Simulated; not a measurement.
# AlGaN₂: a line through a two-coordinate scan, part 2 of 2

One line of a two-coordinate grid on AlGaN2 (P-4m2, No. 115; 4 atoms in the cell): equal normal strain along x, y and z is varied, at equal engineering shear yz, xz and xy = 0.0 %.

DFT LDA, scalar-relativistic, plane waves, PAW. Earlier steps stand in the parts before.

## (9) Changing settings: dr2_threshold 1.0e-09, ecutwfc left out

The input, input.yaml:

```yaml
crystal:
  lattice:
    - [3.1619410896, 0.0, 0.0]
    - [0.0, 3.1619410896, 0.0]
    - [0.0, 0.0, 4.4496980328]
  atoms:
    - { symbol: Al, position: [0.5, 0.5, 0.5] }
    - { symbol: Ga, position: [0.0, 0.0, 0.0] }
    - { symbol: "N", position: [0.5, 0.0, 0.740073839] }
    - { symbol: "N", position: [0.0, 0.5, 0.259926161] }
kpoints:
  mp_grid: { grid: [8, 8, 6] }
hamiltonian:
  xc: lda
  pseudopotentials: { kind: paw, paw: { folder: soft_1 } }
scf:
  occupations: { method: gaussian, width: 0.05 }
  convergence: { dr2_threshold: 1.0e-09 }
output:
  forces: true
  eigenvalues: true
  stress: true
```

On the command line:

```console
dft run input.yaml --threads 1 --pin off --max-ram 2048MiB --backend cpu --events-out ev --progress --plain --runs-dir out
```

Log (excerpt; [...] marks lines left out):

```text
Warning: <dir> the record states the generating functional pbe (its physics header spells it `PBE`), which answers neither for hamiltonian.xc's functional nor for the lda family's — results may be inconsistent (PPs are generated against a specific XC)
[...]
Warning: output.stress: scf.convergence.dr2_threshold = 1e-9 eV is looser than the 4e-10 eV advised for a printed stress (1e-10 eV for each atom of the cell: 4). What an SCF threshold leaves in a stress goes as its square root, and in the free energy as the threshold itself, and one [...]
Warning: RAYON_NUM_THREADS=1 ignored (pool sized by the plan → 1); use --threads N
[...]
Pseudopotentials: kind: paw
Pseudopotential: Al, paw, valence charge 3, recommended cutoff 420 eV (normal), <dir>
Pseudopotential: Ga, paw, valence charge 13, recommended cutoff 420 eV (normal), <dir>
Pseudopotential: N, paw, valence charge 5, recommended cutoff 420 eV (normal), <dir>
Functional definition: SPW92
[...]
Crystal: 4 atoms, lattice volume = 44.488 Å³
Basis set: ecut = 420 eV, 855 PW (Γ)
Bands: 17, of which v1, the nominal top of the filled ones, is band 13 counted from 1 (12 counted from 0)
Symmetry: 8 space group operations
Space group: P-4m2 (ITA 115), of the structure as read, at distance tolerance 3.5e-5 Å
k-points: 60 of 384 (time reversal used)
[...]
SCF iter   1: F=—  HF=-4973.754225 eV  |F-HF|=—  |Δ(HF+E_count)|=         —  Δρ=1.16e-1  dr2=5.95e0  ethr=3.10e-3  ⟨swp⟩=5.3  Hψ=4892  notcnv=0
[...]
SCF iter   8: F=-4971.842392 eV  HF=-4971.842392 eV  |F-HF|=1.62e-10  |Δ(HF+E_count)|=   3.44e-9  Δρ=1.23e-6  dr2=3.71e-10  ethr=3.85e-12  ⟨swp⟩=4.1  Hψ=3708  notcnv=0
[...]
SCF converged after 8 iterations
Free energy (F): -4971.842392 eV
[...]
E sigma→0 (E₀):  -4971.842392 eV
Fermi energy:    9.192100 eV
[...]
--- Forces (eV/Å), atoms counted from 1 ---
  atom   1  Al    -0.00000000     0.00000000     0.00000000
  atom   2  Ga     0.00000000     0.00000000     0.00000000
  atom   3  N      0.00000000     0.00000000     0.00599236
  atom   4  N      0.00000000     0.00000000    -0.00599236
[...]
--- Stress (GPa, compression-positive) ---
       -8.453497       0.000000      -0.000000
        0.000000      -8.453497       0.000000
       -0.000000       0.000000      -8.337878
  P = ⅓ Tr σ = -8.4150 GPa (-84.150 kbar)
--- Band table (eV; the first three rows and the last of 60) ---
  k-point 0: bands = ["-7.3919", "-6.1864", "-5.2905", "-5.2905", "-5.2470", "-5.0984", "-3.7375", "2.3198", "5.5329", "5.5329", "7.6319", "7.8287", "7.8287", "10.5549", "11.2906", "15.1551", "18.7813"]
[...]
```

Wall time 3.4 s (1 thread of AMD EPYC 7R43 (Zen 3), shared host); peak memory 0.39 GiB.

| run | ending | energy change | pressure (GPa) | gap (eV) | force (eV/Å) | cycles | time |
| --- | --- | --- | --- | --- | --- | --- | --- |
| step 8 | converged | 0 | -8.4 | 2.73 | 0.01 | - | 8.4 s |
| variant | converged | +2.0 meV/atom | -8.4 | 2.73 | 0.01 | 8 | 3.4 s |

Changing the convergence setting and cutoff moves the energy by +2.0 meV/atom.

## (10) Grid point (0.0 %, 3.0 %)

The input, input.yaml:

```yaml
crystal:
  lattice:
    - [3.2086692831, 0.0, 0.0]
    - [0.0, 3.2086692831, 0.0]
    - [0.0, 0.0, 4.5154571171]
  atoms:
    - { symbol: Al, position: [0.5, 0.5, 0.5] }
    - { symbol: Ga, position: [0.0, 0.0, 0.0] }
    - { symbol: "N", position: [0.5, 0.0, 0.740073839] }
    - { symbol: "N", position: [0.0, 0.5, 0.259926161] }
basis:
  ecutwfc: 520.0
kpoints:
  mp_grid: { grid: [8, 8, 6] }
hamiltonian:
  xc: lda
  pseudopotentials: { kind: paw, paw: { folder: soft_1 } }
scf:
  occupations: { method: gaussian, width: 0.05 }
output:
  forces: true
  stress: true
  eigenvalues: true
relax:
  adjacent_minimum: "off"
  f_tol: 0.01
  max_steps: 30
```

On the command line:

```console
dft run input.yaml --threads 1 --pin off --max-ram 2048MiB --backend cpu --events-out ev --progress --plain --runs-dir out
```

Log (excerpt; [...] marks lines left out):

```text
Warning: <dir> the record states the generating functional pbe (its physics header spells it `PBE`), which answers neither for hamiltonian.xc's functional nor for the lda family's — results may be inconsistent (PPs are generated against a specific XC)
[...]
Warning: output.stress: scf.convergence.dr2_threshold = 1e-7 eV (the SCF's general default) is looser than the 4e-10 eV advised for a printed stress (1e-10 eV for each atom of the cell: 4). What an SCF threshold leaves in a stress goes as its square root, and in the free energy as the [...]
Warning: RAYON_NUM_THREADS=1 ignored (pool sized by the plan → 1); use --threads N
[...]
[... 5 set-up lines as earlier in the session ...]
[...]
Crystal: 4 atoms, lattice volume = 46.489 Å³
Basis set: ecut = 520 eV, 1245 PW (Γ)
Bands: 17, of which v1, the nominal top of the filled ones, is band 13 counted from 1 (12 counted from 0)
[...]
SCF converged after 6 iterations
Free energy (F): -4971.701071 eV
[...]
E sigma→0 (E₀):  -4971.701071 eV
Fermi energy:    8.484483 eV
[...]
--- Forces (eV/Å), atoms counted from 1 ---
  atom   1  Al    -0.00000000     0.00000000     0.00000000
  atom   2  Ga     0.00000000     0.00000000     0.00000000
  atom   3  N      0.00000000     0.00000000     0.00709343
  atom   4  N      0.00000000     0.00000000    -0.00709343
[...]
--- Stress (GPa, compression-positive) ---
      -15.309018       0.000000      -0.000000
        0.000000     -15.309018       0.000000
       -0.000000       0.000000     -15.107085
  P = ⅓ Tr σ = -15.2417 GPa (-152.417 kbar)
--- Band table (eV; the first three rows and the last of 60) ---
  k-point 0: bands = ["-7.6305", "-6.6300", "-5.8491", "-5.8491", "-5.8081", "-5.6828", "-4.2632", "1.9178", "5.0873", "5.0873", "7.1064", "7.2800", "7.2800", "9.6882", "10.7028", "14.3508", "17.8957"]
[...]
--- Relaxed structure (2 steps of the walk, 2 accepted, 0 SCFs on fresh bases) ---
  F+E_penalty+E_count = -4971.70107093 eV   max|allowed force component| = 7.093e-3 eV/Å
  atoms:
    - { symbol: Al, position: [0.5, 0.5, 0.49999999999999994] }
    - { symbol: Ga, position: [0.0, 0.0, 0.0] }
    - { symbol: N, position: [0.5, 0.0, 0.740073839] }
    - { symbol: N, position: [0.0, 0.5, 0.259926161] }
```

Wall time 10 s (1 thread of AMD EPYC 7R43 (Zen 3), shared host); peak memory 0.43 GiB.

Relaxation path:

| step | energy from step 1 (eV/cell) | largest force component (eV/Å) |
| --- | --- | --- |
| 1 | 0.0000 | 0.0070 |
| 2 | 0.0000 | 0.0071 |

Step 1 is the start.

That is 51 meV/atom from the zero.

## (11) Results

The summary covers parts 1 to 2.

```
equal normal strain along x, y and z (%)  step  energy (meV/atom)  slope (meV/atom per %)  pressure (GPa)  band gap on the k-mesh (eV)
                                    −3.0     3                 61                     −43            22.7                         3.28
                                    −1.5     4                 15                     −20            10.3                         3.27
                                     0.0     5                  0                       0             0.0                         3.06
                                     1.5     8                 13                      17            −8.4                         2.73
                                     3.0    10                 51                      32           −15.2                         2.41
```

Energies count from the relaxed crystal. Slopes come from the forces (and the stress, where the cell changes), not from differences of energies.

| run | outcome |
| --- | --- |
| step 6, run with total_charge 6 (against step 5) | converged; not a sound result |
| step 9, run with dr2_threshold 1.0e-09, ecutwfc left out (against step 8) | +2.0 meV/atom |

What this shows: Along the line the energy is lowest at 0.0 %, 0 meV/atom from the zero. Energies and slopes round the minimum, fitted together, put the minimum at 0.00 %, with a curvature of about 12 meV/atom per %². Divided by the reference volume, that is a stiffness of about 1900 GPa for this pattern of strain. The highest point computed, at −3.0 %, lies 61 meV/atom above the lowest. This is one cut through a surface in two coordinates; it holds the lowest point sampled, which need not be a minimum.

The gaps are Kohn-Sham values of a semilocal functional, not quasiparticle or optical gaps. Such gaps usually fall short of the measured ones.
